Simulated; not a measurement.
BIr:

```
Ir B
1.0
     3.04211    0.00000    0.00000
    -1.52105    2.63454    0.00000
     0.00000    0.00000    2.70297
Ir B
1 1
Direct
  0.66667 0.33333 0.00000
  0.00000 0.00000 0.50000
```

The cell comes from a database or a generator and needn't be the stable form of this composition.

Base run:

* Program: an electronic-structure code
* Functional: PBEsol
* Potentials or basis: all-electron LAPW, scalar-relativistic
* Cutoff: 297 eV
* Density cutoff: 1187 eV
* Basis error allowed: 0.001 eV/atom
* k mesh: 10 × 10 × 10
* Occupations: fermi-dirac, width 0.05 eV
* Spin: no spin polarisation

Its results: pressure -5.5 GPa.

Q: After a change of settings the same cell gave: pressure -10.8 GPa. Which change was it?
A. potentials or basis from all-electron LAPW, scalar-relativistic to all-electron PAW datasets made for the crystal
B. k mesh from 10 × 10 × 10 to 6 × 6 × 6; occupations from fermi-dirac, width 0.05 eV to fermi-dirac, width 0.03 eV
C. functional from PBEsol to LDA
D. potentials or basis from all-electron LAPW, scalar-relativistic to all-electron LAPW, non-relativistic

A: C.

LDA binds more tightly than PBEsol, so the same cell stands under less pressure.

Not every run made on this cell is shown here.

Cost: 11 timed runs behind this (inputs of 2 atoms) needed 5.3 to 65 s of wall time each (median 59 s), on 1 to 2 threads of various Arm Neoverse and Intel Xeon processors. The hosts were shared, and the program was a development build.
